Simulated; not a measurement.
# LiMg6Mo: candidate structures

Which of 2 starting structures gives the lowest energy for LiMg6Mo? Each is relaxed alike.

Computed with an electronic-structure code (DFT PBE, scalar-relativistic, plane waves, PAW, unless a step's input says otherwise).

## Step 1: The structure to begin with

The structure is orthorhombic, space group Amm2 (No. 38). The conventional cell has a = 4.339 Å, b = 8.510 Å, c = 8.737 Å, α = 90.00°, β = 90.00°, γ = 90.00°. Around Li (site symmetry mm2) lie 12 Mg at 3.03 to 3.25 Å. Mg (site symmetry m) is surrounded by 8 Mg at 3.03 to 3.09 Å and 2 Li at 3.03 to 3.07 Å and 2 Mo at 3.05 Å. Mg (site symmetry m) is surrounded by 8 Mg at 2.89 to 3.21 Å and 2 Mo at 3.00 Å and 2 Li at 3.08 Å. Mg (site symmetry mm2) has 8 Mg at 2.89 to 3.21 Å and 2 Mo at 2.96 Å and 2 Li at 3.15 Å as nearest neighbours. Around Mg (site symmetry mm2) lie 8 Mg at 2.89 to 3.21 Å and 2 Mo at 2.97 Å and 2 Li at 3.25 Å. Mo (site symmetry mm2) is surrounded by 12 Mg at 2.96 to 3.05 Å.

Structure file:

```xyz
8
Lattice="4.3394 0.0000 0.0000 0.0000 4.2551 4.3687 0.0000 -4.2551 4.3687" Properties=species:S:1:pos:R:3 pbc="T T T"
Li    0.0000    0.0000    5.5178
Mg    0.0000    2.1034    3.2804
Mg    0.0000   -2.1034    3.2804
Mg    2.1697    2.1831    5.4518
Mg    2.1697   -2.1831    5.4518
Mg    2.1697    0.0000    7.8023
Mg    2.1697    0.0000    3.0938
Mo    0.0000    0.0000    1.0715
```

This is candidate A: structure listed in a database for this formula (Amm2, No. 38).

## Step 2: Quick check of gap, pressure and forces (candidate A)

The input, input.yaml:

```yaml
crystal:
  lattice:
    - [4.339372, 0.0, 0.0]
    - [0.0, 4.255142, 4.368713]
    - [0.0, -4.255142, 4.368713]
  atoms:
    - { symbol: Li, position: [0.0, 0.631508, 0.631508] }
    - { symbol: Mg, position: [0.0, 0.622593, 0.128285] }
    - { symbol: Mg, position: [0.0, 0.128285, 0.622593] }
    - { symbol: Mg, position: [0.5, 0.880488, 0.367441] }
    - { symbol: Mg, position: [0.5, 0.367441, 0.880488] }
    - { symbol: Mg, position: [0.5, 0.892972, 0.892972] }
    - { symbol: Mg, position: [0.5, 0.354082, 0.354082] }
    - { symbol: Mo, position: [0.0, 0.122635, 0.122635] }
basis:
  ecutwfc: 420
kpoints:
  mp_grid: { grid: [4, 4, 4] }
hamiltonian:
  xc: pbe
scf:
  occupations: { method: gaussian, width: 0.1 }
  lower_state_search: "off"
output:
  forces: true
  stress: true
  eigenvalues: true
```

Launch:

```console
$ dft run input.yaml --threads 1 --pin off --max-ram 2560MiB --backend cpu --events-out ev --progress --plain --runs-dir out
```

Log, cut to the lines that bear on the results:

```text
[...]
SCF converged after 7 iterations
Free energy (F): -16702.301906 eV
[...]
E sigma→0 (E₀):  -16702.291474 eV
Entropy (-TS):   -0.020863 eV (-2.608 meV/atom)
Fermi energy:    6.857493 eV
[...]
--- Forces (eV/Å), atoms counted from 1 ---
  atom   1  Li    -0.00000000    -0.00000000    -0.05047970
  atom   2  Mg    -0.00000000     0.02897821    -0.00999721
  atom   3  Mg    -0.00000000    -0.02897821    -0.00999721
  atom   4  Mg    -0.00000000    -0.02483758     0.01146043
  atom   5  Mg     0.00000000     0.02483758     0.01146043
  atom   6  Mg    -0.00000000    -0.00000000    -0.06015409
  atom   7  Mg     0.00000000     0.00000000     0.08573668
  atom   8  Mo     0.00000000    -0.00000000     0.02196876
[...]
--- Stress (GPa, compression-positive) ---
       -0.224564      -0.000000      -0.000000
       -0.000000       0.073245      -0.000000
       -0.000000      -0.000000       0.061181
  P = ⅓ Tr σ = -0.0300 GPa (-0.300 kbar)
--- Band table (eV; the first three rows and the last of 21) ---
[...]
```

Wall time 11 s (1 thread of Arm Neoverse V2, shared host); peak memory 0.4 GiB.

Read-out: pressure 0.0 GPa, largest force 0.09 eV/Å, gap on this mesh none (metal). By this gap the next run takes a mesh of 10×6×6.

(Part 1 of 3 ends here.)
